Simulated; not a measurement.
# CdH6N2Cl2 (CdCl2 with NH3): relaxation

Aim: for CdH6N2Cl2 (CdCl2 with NH3), relax the crystal.

Program: an electronic-structure code. Level of theory: DFT PBE+D3(BJ), scalar-relativistic, plane waves, PAW. These are calculated values, not measurements.

1 further run of the same task is left out (it didn't finish).

### 1 The starting structure

The structure is monoclinic, space group C2 (No. 5). Conventional cell: a = 8.631 Å, b = 8.353 Å, c = 4.050 Å, α = 90.00°, β = 92.02°, γ = 90.00°. Cd (site symmetry 2) has 2 N at 2.28 Å and 4 Cl at 2.76 to 2.78 Å as nearest neighbours. Around H (site symmetry 1) lie 1 N at 1.03 Å. H (site symmetry 1) has 1 N at 1.02 Å as nearest neighbours. N (site symmetry 1) has 3 H at 1.02 to 1.03 Å as nearest neighbours. Around Cl (site symmetry 2) lie 4 H at 2.54 to 2.82 Å and 2 Cd at 2.78 Å. Cl (site symmetry 2) has 4 H at 2.69 to 3.06 Å and 2 Cd at 2.76 Å as nearest neighbours.

As a file:

```xyz
11
Lattice="4.3153 -4.1766 0.0000 4.3153 4.1766 0.0000 -0.1427 0.0000 4.0475" Properties=species:S:1:pos:R:3 pbc="T T T"
Cd    4.3153    4.1577    0.0000
H     5.9514   -0.8382    3.2156
H     2.5366   -0.8382    0.8319
H     5.9055   -0.4067    0.7357
H     2.7050    0.7504    0.4371
H     2.5825   -0.4067    3.3118
H     5.7830    0.7504    3.6104
N     2.2715   -0.1273    0.1369
N     6.2165   -0.1273    3.9106
Cl    4.2440   -2.2873    2.0237
Cl    4.2440    2.2804    2.0237
```

The structure comes from the Materials Project (structure only).

### 2 Probe: one point at the start

Contents of input.yaml:

```yaml
crystal:
  lattice:
    - [4.315336, -4.176558, 0.0]
    - [4.315336, 4.176558, 0.0]
    - [-0.142675, 0.0, 4.047499]
  atoms:
    - { symbol: Cd, position: [0.002262, 0.997738, 0.0] }
    - { symbol: H, position: [0.803049, 0.602346, 0.794476] }
    - { symbol: H, position: [0.397654, 0.196951, 0.205524] }
    - { symbol: H, position: [0.735942, 0.638558, 0.181775] }
    - { symbol: H, position: [0.225372, 0.405034, 0.107987] }
    - { symbol: H, position: [0.361442, 0.264058, 0.818225] }
    - { symbol: H, position: [0.594966, 0.774628, 0.892013] }
    - { symbol: "N", position: [0.278989, 0.248499, 0.033834] }
    - { symbol: "N", position: [0.751501, 0.721011, 0.966166] }
    - { symbol: Cl, position: [0.773826, 0.226174, 0.5] }
    - { symbol: Cl, position: [0.226997, 0.773003, 0.5] }
basis:
  ecutwfc: 420
kpoints:
  mp_grid: { grid: [4, 4, 4] }
hamiltonian:
  xc: pbe
  dispersion: d3bj
scf:
  occupations: { method: gaussian, width: 0.1 }
output:
  forces: true
  stress: true
  eigenvalues: true
```

Command:

```bash
> dft run input.yaml --threads 2 --pin off --max-ram 5120MiB --backend cpu --events-out ev --progress --plain --runs-dir out
```

The log of the run (excerpt; [...] marks lines left out):

```text
[...]
SCF converged after 6 iterations
Free energy (F): -11284.411527 eV
[...]
E sigma→0 (E₀):  -11284.411527 eV
Fermi energy:    3.071589 eV
[...]
--- Forces (eV/Å), atoms counted from 1 ---
  atom   1  Cd     0.00000000     0.02059087     0.00000000
  atom   2  H     -0.02819432     0.03382672     0.06215187
  atom   3  H      0.02819432     0.03382672    -0.06215187
  atom   4  H     -0.01913625    -0.01399201     0.05105783
  atom   5  H      0.05403147     0.06899165     0.05274761
  atom   6  H      0.01913625    -0.01399201    -0.05105783
  atom   7  H     -0.05403147     0.06899165    -0.05274761
  atom   8  N     -0.03035564    -0.04296561     0.08007121
[...]
--- Stress (GPa, compression-positive) ---
       -1.289542       0.000000      -0.024840
        0.000000      -1.379508       0.000000
       -0.024839       0.000000      -1.217535
  P = ⅓ Tr σ = -1.2955 GPa (-12.955 kbar)
--- Band table (eV; the first three rows and the last of 24) ---
[...]
```

Run time: 4.6 s. Hardware: 2 threads of Arm Neoverse V2, shared host; peak memory 0.41 GiB.

From the probe: pressure -1.3 GPa, largest force 0.10 eV/Å, gap on this mesh 3.53 eV. By this gap the next run takes a mesh of 4×4×6 and a smearing of 0.02 eV.

(Continued in part 2 of 3.)
